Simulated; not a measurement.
# TiPd2: one candidate structure

Aim: relax TiPd2 from this start, structure listed in a database for this formula (I4/mmm, No. 139), and see where it ends.

Method: DFT PBE, scalar-relativistic, plane waves, PAW.

## Step 1: Starting point

Symmetry: I4/mmm, No. 139, tetragonal system. Conventional cell: a = 3.275 Å, b = 3.275 Å, c = 8.776 Å, α = 90.00°, β = 90.00°, γ = 90.00°. Around Ti (site symmetry 4/mmm) lie 10 Pd at 2.69 to 3.01 Å. Pd (site symmetry 4mm) is surrounded by 5 Ti at 2.69 to 3.01 Å and 5 Pd at 2.75 to 2.83 Å.

As a file:

```xyz
3
Lattice="-1.6374 1.6374 4.3882 1.6374 -1.6374 4.3882 1.6374 1.6374 -4.3882" Properties=species:S:1:pos:R:3 pbc="T T T"
Ti    0.0000    0.0000    0.0000
Pd    0.0000    0.0000    5.7650
Pd    0.0000    0.0000    3.0115
```

## Step 2: A first look at the start

Contents of input.yaml:

```yaml
crystal:
  lattice:
    - [-1.637398, 1.637398, 4.388233]
    - [1.637398, -1.637398, 4.388233]
    - [1.637398, 1.637398, -4.388233]
  atoms:
    - { symbol: Ti, position: [0.0, 0.0, 0.0] }
    - { symbol: Pd, position: [0.656865, 0.656865, 0.0] }
    - { symbol: Pd, position: [0.343135, 0.343135, 0.0] }
basis:
  ecutwfc: 420
kpoints:
  mp_grid: { grid: [8, 8, 8] }
hamiltonian:
  xc: pbe
scf:
  occupations: { method: gaussian, width: 0.1 }
  lower_state_search: "off"
output:
  forces: true
  stress: true
  eigenvalues: true
```

On the command line:

```console
dft run input.yaml --threads 1 --pin off --max-ram 2560MiB --backend cpu --events-out ev --progress --plain --runs-dir out
```

What it wrote, cut to the lines that bear on the results:

```text
Warning: RAYON_NUM_THREADS=1 ignored (pool sized by the plan → 1); use --threads N
[...]
Pseudopotentials: kind: paw
Pseudopotential: Ti, paw, valence charge 12, recommended cutoff 420 eV (normal), Ti.paw
Pseudopotential: Pd, paw, valence charge 18, recommended cutoff 420 eV (normal), Pd.paw
Functional definition: PBE
[...]
Crystal: 3 atoms, lattice volume = 47.061 Å³
Basis set: ecut = 420 eV, 939 PW (Γ), FFT grids on a1+a3, a2+a3, a3, exchange–correlation on 48×48×72 points (8 copies of the dense FFT grid, shifted against one another)
Bands: 29, of which v1, the nominal top of the filled ones, is band 24 counted from 1 (23 counted from 0)
Symmetry: 16 space group operations
Space group: I4/mmm (ITA 139), of the structure as read, at distance tolerance 3.6e-5 Å
k-points: 59 of 512
[...]
SCF iter   1: F=—  HF=-16447.252420 eV  |F-HF|=—  |Δ(HF+E_count)|=         —  Δρ=5.84e-3  dr2=7.80e-3  ethr=1.77e-3  ⟨swp⟩=4.8  Hψ=6124  notcnv=0
[...]
SCF iter   6: F=-16447.252748 eV  HF=-16447.252748 eV  |F-HF|=7.86e-9  |Δ(HF+E_count)|=   3.03e-8  Δρ=9.42e-6  dr2=2.59e-8  ethr=2.08e-10  ⟨swp⟩=6.1  Hψ=6067  notcnv=0
[...]
SCF converged after 6 iterations
Free energy (F): -16447.252748 eV
[...]
E sigma→0 (E₀):  -16447.246651 eV
Entropy (-TS):   -0.012195 eV (-4.065 meV/atom)
Fermi energy:    17.534001 eV
[...]
--- Forces (eV/Å), atoms counted from 1 ---
  atom   1  Ti     0.00000000     0.00000000     0.00000000
  atom   2  Pd     0.00000000    -0.00000000    -0.05321395
  atom   3  Pd    -0.00000000    -0.00000000     0.05321395
[...]
--- Stress (GPa, compression-positive) ---
       -0.895894       0.000000       0.000000
        0.000000      -0.895894      -0.000000
        0.000000       0.000000      -1.344362
  P = ⅓ Tr σ = -1.0454 GPa (-10.454 kbar)
--- Band table (eV; the first three rows and the last of 59) ---
[...]
```

It took 1.8 s on 1 thread of Intel Xeon 6975P-C (Granite Rapids), shared host; peak memory 0.4 GiB.

Read-out: pressure -1.0 GPa, largest force 0.05 eV/Å, gap on this mesh none (metal). The gap decides the next run's mesh: 20×20×20 points.

## Step 3: The relaxation

input.yaml: that of step 2 with these lines changed.

```diff
@@ -12,3 +12,3 @@
 kpoints:
-  mp_grid: { grid: [8, 8, 8] }
+  mp_grid: { grid: [20, 20, 20] }
 hamiltonian:
@@ -17,3 +17,2 @@
   occupations: { method: gaussian, width: 0.1 }
-  lower_state_search: "off"
 output:
@@ -22 +21,6 @@
   eigenvalues: true
+relax:
+  adjacent_minimum: "off"
+  f_tol: 0.01
+  max_steps: 80
+  cell: { stress_tol: 0.05 }
```

On the command line:

```console
dft run input.yaml --threads 1 --pin off --max-ram 2560MiB --backend cpu --events-out ev --progress --plain --runs-dir out
```

What it wrote:

```text
Warning: RAYON_NUM_THREADS=1 ignored (pool sized by the plan → 1); use --threads N
basis.fft_grid_basis auto: the FFT boxes are laid along the combinations [[1, 0, 1], [0, 1, 1], [0, 0, 1]] of the cell's own vectors, 3.275, 3.275 and 4.962 Å long. The dense box has 24×24×36 points. Along the cell's own vectors, as sized, it would have 36×36×36, 2.25 times as many. Of the 16 symmetry operations that the crystal satisfies within crystal.symmetry.tolerance (time reversal apart; of a slab, those that keep its plane) the dense box along the cell's own vectors carries 16, and the one as laid loses 12 of those. basis.fft_grid_basis: typed keeps the cell's own vectors: state it where this run's energies or levels are differenced outside the engine with another run's, or held beside a run that keeps those vectors.
Engine: dft, x86_64-unknown-linux-gnu
[... 4 set-up lines as earlier in the session ...]
  parameter kappa = 0.804
  parameter beta = 0.06672455060314922
  exchange = pbe_x(kappa = kappa, mu = beta*pi^2/3)
  correlation = pbe_c(beta = beta)
Crystal: 3 atoms, lattice volume = 47.061 Å³
Basis set: ecut = 420 eV, 939 PW (Γ), FFT grids on a1+a3, a2+a3, a3, exchange–correlation on 48×48×72 points (8 copies of the dense FFT grid, shifted against one another)
Bands: 29, of which v1, the nominal top of the filled ones, is band 24 counted from 1 (23 counted from 0)
[... 2 set-up lines as earlier in the session ...]
k-points: 641 of 8000
Non-local potential: Ti, projectors of the file, l = 0: 3, l = 1: 2, l = 2: 3, l = 3: 1
Non-local potential: Pd, projectors of the file, l = 0: 2, l = 1: 2, l = 2: 2, l = 3: 1
PAW form: soft (Blöchl's): semilocal exchange-correlation on the pseudo side does not see the compensation charge
PAW one-centre angular grid: Ti, 590 points (default); XC on 64 Gauss nodes
PAW one-centre angular grid: Pd, 590 points (default); XC on 64 Gauss nodes
Initial density: superposition of atomic densities (neutral atoms: chi_scale 0, normalization atom), corrected by the library's trained network
Initial wavefunctions: pseudopotential atomic-orbital guess
Functional: x = pbe(κ = 0.804, μ = 0.2195149727645171), c = pbe(β = 0.06672455060314922)
SCF iter   1: F=—  HF=-16447.249393 eV  |F-HF|=—  |Δ(HF+E_count)|=         —  Δρ=6.26e-3  dr2=8.89e-3  ethr=1.77e-3  ⟨swp⟩=4.8  Hψ=66738  notcnv=0
preconditioner: auto → Kerker (q_TF=auto, 2.737 Å⁻¹)  [metal: Δε(μ)=0.003 eV  Ē_g=4.670 eV  σ=0.100 eV  W_gap=0.02  n_scr=14 (ndim 8)  ℏωp=26.5 eV  f_vac=0.000  D(μ)=2.22/eV (n_scr^D=24)]
SCF iter   2: F=—  HF=-16447.249659 eV  |F-HF|=—  |Δ(HF+E_count)|=   2.66e-4  Δρ=3.39e-3  dr2=3.03e-3  ethr=1.85e-5  ⟨swp⟩=1.6  Hψ=26168  notcnv=0
SCF iter   3: F=—  HF=-16447.249493 eV  |F-HF|=—  |Δ(HF+E_count)|=   1.66e-4  Δρ=5.02e-4  dr2=1.41e-4  ethr=6.31e-6  ⟨swp⟩=2.0  Hψ=25527  notcnv=0
SCF iter   4: F=—  HF=-16447.249479 eV  |F-HF|=—  |Δ(HF+E_count)|=   1.43e-5  Δρ=1.39e-4  dr2=1.17e-5  ethr=2.93e-7  ⟨swp⟩=2.0  Hψ=25752  notcnv=0
SCF iter   5: F=—  HF=-16447.249481 eV  |F-HF|=—  |Δ(HF+E_count)|=   2.00e-6  Δρ=4.15e-5  dr2=6.91e-7  ethr=2.44e-8  ⟨swp⟩=2.2  Hψ=24899  notcnv=0
SCF iter   6: F=-16447.249481 eV  HF=-16447.249481 eV  |F-HF|=1.45e-8  |Δ(HF+E_count)|=   2.32e-8  Δρ=1.19e-5  dr2=4.00e-8  ethr=2.08e-10  ⟨swp⟩=6.2  Hψ=67402  notcnv=0
SCF 1 converged in 6 iterations: F = -16447.249481 eV  dr2 = 4.00e-8
relax step   1: F+E_penalty+E_count = -16447.24948095 eV  Δ(F+E_penalty+E_count) = +0.000e0 eV  max|allowed force component| = 3.952e-2 eV/Å  Δτ_max = 0.0000 Å  P = -1.061 GPa  Ω = 47.061 Å³  (6 SCF iters, dr2 threshold 1.00e-7 eV, accepted)
Crystal: 3 atoms, lattice volume = 46.478 Å³
Basis set: ecut = 420 eV, 915 PW (Γ), FFT grids on a1+a3, a2+a3, a3, exchange–correlation on 48×48×72 points (8 copies of the dense FFT grid, shifted against one another)
Initial density: handed on by an earlier stage of this run
Initial wavefunctions: those handed on with the density
iter 1 solved again at ethr=6.04e-5 eV; its pass at ethr=3.10e-3 eV (dr2=2.90e-2 eV) is discarded
SCF iter   1: F=—  HF=-16447.252950 eV  |F-HF|=—  |Δ(HF+E_count)|=         —  Δρ=5.48e-3  dr2=2.85e-2  ethr=6.04e-5  ⟨swp⟩=1.0  Hψ=79910  notcnv=0
preconditioner: auto → Kerker (q_TF=auto, 2.743 Å⁻¹)  [metal: Δε(μ)=0.001 eV  Ē_g=4.703 eV  σ=0.100 eV  W_gap=0.00  n_scr=14 (ndim 8)  ℏωp=26.7 eV  f_vac=0.000  D(μ)=2.15/eV (n_scr^D=16)]
SCF iter   2: F=—  HF=-16447.250818 eV  |F-HF|=—  |Δ(HF+E_count)|=   2.13e-3  Δρ=2.70e-3  dr2=7.85e-3  ethr=5.93e-5  ⟨swp⟩=1.0  Hψ=18589  notcnv=0
SCF iter   3: F=—  HF=-16447.249960 eV  |F-HF|=—  |Δ(HF+E_count)|=   8.57e-4  Δρ=4.45e-4  dr2=2.56e-4  ethr=1.64e-5  ⟨swp⟩=1.4  Hψ=18944  notcnv=0
SCF iter   4: F=—  HF=-16447.249940 eV  |F-HF|=—  |Δ(HF+E_count)|=   2.04e-5  Δρ=1.11e-4  dr2=4.95e-6  ethr=5.33e-7  ⟨swp⟩=1.7  Hψ=21156  notcnv=0
SCF iter   5: F=—  HF=-16447.249939 eV  |F-HF|=—  |Δ(HF+E_count)|=   3.63e-7  Δρ=2.92e-5  dr2=3.99e-7  ethr=1.03e-8  ⟨swp⟩=2.0  Hψ=26094  notcnv=0
SCF iter   6: F=-16447.249939 eV  HF=-16447.249939 eV  |F-HF|=3.10e-8  |Δ(HF+E_count)|=   3.16e-8  Δρ=8.00e-6  dr2=5.01e-8  ethr=6.25e-10  ⟨swp⟩=4.8  Hψ=65305  notcnv=0
SCF 2 converged in 6 iterations: F = -16447.249939 eV  dr2 = 5.01e-8
relax step   2: F+E_penalty+E_count = -16447.24993943 eV  Δ(F+E_penalty+E_count) = -4.585e-4 eV  max|allowed force component| = 1.202e-2 eV/Å  Δτ_max = 0.0004 Å  P = +0.980 GPa  Ω = 46.478 Å³  energy of the carried Pulay correction = +1.840e-4 eV  (6 SCF iters, dr2 threshold 3.00e-7 eV, accepted)
Crystal: 3 atoms, lattice volume = 46.760 Å³
iter 1 solved again at ethr=1.33e-5 eV; its pass at ethr=3.10e-3 eV (dr2=6.37e-3 eV) is discarded
SCF iter   1: F=—  HF=-16447.251392 eV  |F-HF|=—  |Δ(HF+E_count)|=         —  Δρ=2.60e-3  dr2=6.57e-3  ethr=1.33e-5  ⟨swp⟩=1.0  Hψ=66009  notcnv=0
preconditioner: auto → Kerker (q_TF=auto, 2.740 Å⁻¹)  [metal: Δε(μ)=0.005 eV  Ē_g=4.740 eV  σ=0.100 eV  W_gap=0.03  n_scr=14 (ndim 8)  ℏωp=26.6 eV  f_vac=0.000  D(μ)=2.21/eV (n_scr^D=24)]
SCF iter   2: F=—  HF=-16447.250898 eV  |F-HF|=—  |Δ(HF+E_count)|=   4.94e-4  Δρ=1.29e-3  dr2=1.85e-3  ethr=1.33e-5  ⟨swp⟩=1.0  Hψ=18589  notcnv=0
SCF iter   3: F=—  HF=-16447.250694 eV  |F-HF|=—  |Δ(HF+E_count)|=   2.04e-4  Δρ=1.81e-4  dr2=4.16e-5  ethr=3.86e-6  ⟨swp⟩=1.4  Hψ=18974  notcnv=0
SCF iter   4: F=—  HF=-16447.250695 eV  |F-HF|=—  |Δ(HF+E_count)|=   7.61e-7  Δρ=4.93e-5  dr2=8.14e-7  ethr=8.67e-8  ⟨swp⟩=2.1  Hψ=24765  notcnv=0
iter 5 did not close the SCF: its close was put off for the readings that it lacked (scf_convergence_deferred on its scf_iter line)
SCF iter   5: F=-16447.250695 eV  HF=-16447.250695 eV  |F-HF|=1.02e-7  |Δ(HF+E_count)|=   8.14e-8  Δρ=1.47e-5  dr2=1.52e-7  ethr=1.70e-9  ⟨swp⟩=2.0  Hψ=25835  notcnv=0
SCF iter   6: F=-16447.250695 eV  HF=-16447.250695 eV  |F-HF|=5.46e-9  |Δ(HF+E_count)|=   1.51e-8  Δρ=3.54e-6  dr2=9.53e-9  ethr=3.16e-10  ⟨swp⟩=2.0  Hψ=68519  notcnv=0
the search or the solves at the SCF's close seem to have found levels that the self-consistency loop had missed (the run counts 1). By its estimate they hold under 1e-12 electrons; where the run keeps them, the occupations were computed again with them
SCF 3 converged in 6 iterations: F = -16447.250695 eV  dr2 = 9.53e-9
relax step   3: F+E_penalty+E_count = -16447.25069514 eV  Δ(F+E_penalty+E_count) = -7.557e-4 eV  max|allowed force component| = 1.786e-3 eV/Å  Δτ_max = 0.0008 Å  P = -0.012 GPa  Ω = 46.760 Å³  energy of the carried Pulay correction = +9.454e-5 eV  (6 SCF iters, dr2 threshold 3.00e-7 eV, accepted)
Initial wavefunctions: pseudopotential atomic-orbital guess (no wavefunctions were taken with the density)
iter 1 solved again at ethr=3.25e-8 eV; its pass at ethr=3.10e-3 eV (dr2=1.56e-5 eV) is discarded
SCF iter   1: F=—  HF=-16447.250593 eV  |F-HF|=—  |Δ(HF+E_count)|=         —  Δρ=1.42e-5  dr2=2.29e-8  ethr=3.25e-8  ⟨swp⟩=3.0  Hψ=110929  notcnv=0
preconditioner: auto → Kerker (q_TF=auto, 2.740 Å⁻¹)  [metal: Δε(μ)=0.007 eV  Ē_g=4.716 eV  σ=0.100 eV  W_gap=0.04  n_scr=14 (ndim 8)  ℏωp=26.6 eV  f_vac=0.000  D(μ)=2.20/eV (n_scr^D=24)]
SCF iter   2: F=—  HF=-16447.250598 eV  |F-HF|=—  |Δ(HF+E_count)|=   5.17e-6  Δρ=7.55e-6  dr2=7.76e-9  ethr=4.78e-11  ⟨swp⟩=2.0  Hψ=32139  notcnv=0
SCF iter   3: F=—  HF=-16447.250598 eV  |F-HF|=—  |Δ(HF+E_count)|=   1.71e-9  Δρ=1.15e-6  dr2=6.38e-10  ethr=1.62e-11  ⟨swp⟩=2.1  Hψ=26780  notcnv=0
SCF iter   4: F=—  HF=-16447.250598 eV  |F-HF|=—  |Δ(HF+E_count)|=  3.27e-11  Δρ=3.77e-7  dr2=1.35e-10  ethr=1.33e-12  ⟨swp⟩=2.1  Hψ=30286  notcnv=0
iter 5 did not close the SCF: its close was put off for the readings that it lacked (scf_convergence_deferred on its scf_iter line)
SCF iter   5: F=-16447.250598 eV  HF=-16447.250598 eV  |F-HF|=0.00e0  |Δ(HF+E_count)|=  2.55e-11  Δρ=7.39e-8  dr2=3.77e-12  ethr=1.00e-12  ⟨swp⟩=1.0  Hψ=18589  notcnv=0
SCF iter   6: F=-16447.250598 eV  HF=-16447.250598 eV  |F-HF|=3.64e-12  |Δ(HF+E_count)|=  3.64e-12  Δρ=1.64e-8  dr2=7.05e-14  ethr=1.00e-12  ⟨swp⟩=3.4  Hψ=70097  notcnv=0
SCF 4 converged in 6 iterations: F = -16447.250598 eV  dr2 = 7.05e-14
relax step   4: F+E_penalty+E_count = -16447.25059810 eV  Δ(F+E_penalty+E_count) = +9.703e-5 eV  max|allowed force component| = 1.839e-3 eV/Å  Δτ_max = 0.0000 Å  P = -0.008 GPa  Ω = 46.760 Å³  stress off target by 1.33e-2 GPa  SCF on the basis re-selected at this cell (its energy is not comparable with the rows above)  (6 SCF iters)
basis re-selected at this cell: Δ(F+E_penalty+E_count) = +9.703e-5 eV, ΔP = +0.003 GPa vs the last step (what re-selecting the basis moved, of the pressure what is left beyond the Pulay correction that the steps carried, after the strain that the cell walked since its last selection, with what the two solves' SCF thresholds leave and, on support functions, any second-order correction that the steps lacked; it is no measure of the basis error at this ecutwfc). This SCF's stress stands 1.33e-2 GPa from its target on what of the cell is left free (relax.cell.stress_tol is 5.00e-2 GPa) and its largest allowed force component is 1.84e-3 eV/Å (relax.f_tol is 1.00e-2 eV/Å): within both
SCF converged after 6 iterations
Free energy (F): -16447.250598 eV
Harris-Foulkes:  -16447.250598 eV  (|F-HF|=3.64e-12)
Internal energy: -16447.239599 eV  (E = F + TS)
E sigma→0 (E₀):  -16447.245099 eV
Entropy (-TS):   -0.010999 eV (-3.666 meV/atom)
Fermi energy:    17.715188 eV
--- Per-component energies (eV) ---
  E_band       = -475.235644
  E_kinetic    = 1300.483739
  E_local      = -4567.199821  (includes V_loc(G=0)·N_el)
  E_nonlocal   = 438.691764
  E_hartree    = 1864.264976
  E_xc         = -436.396689
  E_vxc        = -547.269706  (∫ρ·V_xc dr)
  E_paw        = -8546.838302  (= ΣΔE_a)
  E_vpaw       = -828.472130  (= ΣTr[D̂ρ^β])
  E_aug_tail   = 0.000543  (compensation charges beyond the density's cutoff)
  E_ewald      = -6500.245811
  E_smearing   = -0.010999  (= −TS)
  E_closure    = -0.000000  (closes the sum)
  Σ components = -16447.250598   (vs F -16447.250598, Δ=0.00e0)
--- Forces (eV/Å), atoms counted from 1 ---
  atom   1  Ti     0.00000000     0.00000000    -0.00000000
  atom   2  Pd    -0.00000000    -0.00000000     0.00183902
  atom   3  Pd    -0.00000000    -0.00000000    -0.00183902
  max |Σ_I F_I| component: 1.39e-17 eV/Å
--- Stress (GPa, compression-positive) ---
       -0.006039       0.000000       0.000000
        0.000000      -0.006039       0.000000
        0.000000       0.000000      -0.013311
  P = ⅓ Tr σ = -0.0085 GPa (-0.085 kbar)
--- Band table (eV; the first three rows and the last of 641) ---
  k-point 0: bands = ["-66.7492", "-66.7147", "-39.6245", "-32.5360", "-32.4960", "-32.4960", "-32.4212", "-32.4212", "-32.3385", "-15.8574", "-15.7991", "-15.7991", "10.6800", "13.4810", "13.6876", "13.9629", "14.2741", "14.5625", "15.0918", "15.0918", "15.3467", "15.3467", "16.2394", "17.2058", "18.6222", "18.6222", "18.6372", "19.7901", "22.6144"]
  k-point 1: bands = ["-66.7489", "-66.7150", "-39.6241", "-32.5366", "-32.4970", "-32.4953", "-32.4226", "-32.4216", "-32.3384", "-15.8567", "-15.8019", "-15.8016", "10.7652", "13.5035", "13.7205", "13.9625", "14.2614", "14.5605", "15.0822", "15.0889", "15.2494", "15.3823", "16.1530", "17.2607", "18.6193", "18.6460", "18.7028", "19.8121", "22.7082"]
  k-point 2: bands = ["-66.7478", "-66.7156", "-39.6229", "-32.5380", "-32.5000", "-32.4931", "-32.4268", "-32.4226", "-32.3381", "-15.8547", "-15.8101", "-15.8088", "11.0140", "13.5709", "13.8164", "13.9660", "14.1910", "14.5729", "15.0319", "15.0413", "15.0551", "15.4794", "16.0115", "17.3730", "18.6069", "18.6758", "18.8744", "19.8484", "22.9809"]
  k-point 640: bands = ["-66.7395", "-66.7245", "-39.6253", "-32.5077", "-32.5077", "-32.4501", "-32.4233", "-32.4094", "-32.4094", "-15.8618", "-15.7984", "-15.7984", "12.6332", "12.6737", "12.7129", "13.0388", "14.3988", "14.3988", "15.0128", "15.1465", "15.5925", "15.9174", "15.9174", "16.9984", "18.2591", "19.4919", "19.4919", "19.6540", "19.9954"]
--- Relaxed structure (3 steps of the walk, 3 accepted, 1 SCFs on fresh bases) ---
  F+E_penalty+E_count = -16447.25059810 eV   max|allowed force component| = 1.839e-3 eV/Å   (the final SCF, on the basis selected at the relaxed cell)
  cell:  # Å, volume = 46.7604 Å³
    - [-1.6352024997968364, 1.6352024997968364, 4.371949782422082]
    - [1.6352024997968364, -1.6352024997968364, 4.371949782422082]
    - [1.6352024997968364, 1.6352024997968364, -4.371949782422082]
  atoms:
    - { symbol: Ti, position: [2.0589194110807115e-21, 2.0589194110823873e-21, 1.2538621724053496e-33] }
    - { symbol: Pd, position: [0.6568189895389188, 0.6568189895389188, -6.849728561996308e-34] }
    - { symbol: Pd, position: [0.34318101046108124, 0.34318101046108124, -6.376707209408245e-34] }
```

Run time: 78 s. Hardware: 1 thread of Intel Xeon 6975P-C (Granite Rapids), shared host; peak memory 0.93 GiB.

Relaxation path:

| step | energy from step 1 (eV/cell) | largest force component (eV/Å) | pressure (GPa) | volume (Å³) |
| --- | --- | --- | --- | --- |
| 1 | 0.0000 | 0.0395 | -1.06 | 47.06 |
| 2 | -0.0005 | 0.0120 | 0.98 | 46.48 |
| 3 | -0.0012 | 0.0018 | -0.01 | 46.76 |
| 4 | -0.0011 | 0.0018 | -0.01 | 46.76 |

Step 1 is the start. Step 4 repeats the geometry before it on a plane-wave basis chosen anew for that cell, so its energy need not be comparable with the rows above.

Lengths and angles in the start's conventional setting:

|  | before | after | change |
| --- | --- | --- | --- |
| a (Å) | 3.275 | 3.270 | -0.1 % |
| b (Å) | 3.275 | 3.270 | -0.1 % |
| c (Å) | 8.776 | 8.744 | -0.4 % |
| volume (Å³/atom) | 15.69 | 15.59 | -0.6 % |
| shortest distance (Å) | 2.694 | 2.688 | -0.2 % |
| space group (0.01 Å) | I4/mmm | I4/mmm | same |

Forces and stress were held to the start's 16 operations: a distortion of lower symmetry was not tested.

## Step 4: Changed: xc r2scan

Contents of input.yaml:

```yaml
crystal:
  lattice:
    - [-1.6352024998, 1.6352024998, 4.3719497824]
    - [1.6352024998, -1.6352024998, 4.3719497824]
    - [1.6352024998, 1.6352024998, -4.3719497824]
  atoms:
    - { symbol: Ti, position: [0.0, 0.0, 0.0] }
    - { symbol: Pd, position: [0.6568189895, 0.6568189895, 0.0] }
    - { symbol: Pd, position: [0.3431810105, 0.3431810105, 0.0] }
basis:
  ecutwfc: 420
kpoints:
  mp_grid: { grid: [20, 20, 20] }
hamiltonian:
  xc: r2scan
scf:
  occupations: { method: gaussian, width: 0.1 }
output:
  forces: true
  eigenvalues: true
  stress: true
```

On the command line:

```console
dft run input.yaml --threads 1 --pin off --max-ram 2560MiB --backend cpu --events-out ev --progress --plain --runs-dir out
```

What it wrote, cut to the lines that bear on the results:

```text
Warning: basis.ecutwfc = 420 eV is below the records' recommended 500 eV, and the density's cutoff is lower with it unless basis.ecutrho_ratio is high enough to keep the records' density cutoff: compare with a run at a higher cutoff
Warning: RAYON_NUM_THREADS=1 ignored (pool sized by the plan → 1); use --threads N
[...]
[... 1 set-up line as earlier in the session ...]
Pseudopotential: Ti, paw, valence charge 12, recommended cutoff 500 eV (meta_gga), Ti.paw
Pseudopotential: Pd, paw, valence charge 18, recommended cutoff 500 eV (meta_gga), Pd.paw
Functional definition: r2SCAN
[...]
Crystal: 3 atoms, lattice volume = 46.760 Å³
Basis set: ecut = 420 eV, 915 PW (Γ), FFT grids on a1+a3, a2+a3, a3, exchange–correlation on 96×96×144 points (64 copies of the dense FFT grid, shifted against one another)
Bands: 29, of which v1, the nominal top of the filled ones, is band 24 counted from 1 (23 counted from 0)
[... 2 set-up lines as earlier in the session ...]
[...]
SCF iter   9: F=-16477.795784 eV  HF=-16477.795784 eV  |F-HF|=1.35e-8  |Δ(HF+E_count)|=   8.42e-8  Δρ=5.50e-6  dr2=2.86e-8  dr2_τ=3.52e-10  ethr=2.08e-10  ⟨swp⟩=5.8  Hψ=67748  notcnv=0
the search or the solves at the SCF's close seem to have found levels that the self-consistency loop had missed (the run counts 1). By its estimate they hold under 1e-12 electrons; where the run keeps them, the occupations were computed again with them
[...]
SCF converged after 9 iterations
Free energy (F): -16477.795784 eV
[...]
E sigma→0 (E₀):  -16477.790773 eV
Entropy (-TS):   -0.010023 eV (-3.341 meV/atom)
Fermi energy:    17.620402 eV
[...]
--- Forces (eV/Å), atoms counted from 1 ---
  atom   1  Ti    -0.00000000     0.00000000    -0.00000000
  atom   2  Pd    -0.00000000     0.00000000    -0.02766585
  atom   3  Pd    -0.00000000     0.00000000     0.02766585
[...]
--- Stress (GPa, compression-positive) ---
       -3.950985       0.000000       0.000000
        0.000000      -3.950985       0.000000
        0.000000      -0.000000      -3.941156
  P = ⅓ Tr σ = -3.9477 GPa (-39.477 kbar)
--- Band table (eV; the first three rows and the last of 641) ---
[...]
```

Run time: 41 s. Hardware: 1 thread of Intel Xeon 6975P-C (Granite Rapids), shared host; peak memory 0.94 GiB.

```csv
run,ending,energy change,pressure (GPa),gap (eV),force (eV/Å),cycles,time
step 3,converged,-,0.0,0.00,0.00,-,78 s
variant,converged,not comparable,-3.9,0.00,0.03,9,41 s
```

Total energies don't compare across a change of functional; the pressure goes from 0.0 to -3.9 GPa and the largest force goes from 0.00 to 0.03 eV/Å. The cutoff is under what these potentials recommend, as the log warns, so basis error is mixed in.

(Continued in part 2 of 2.)
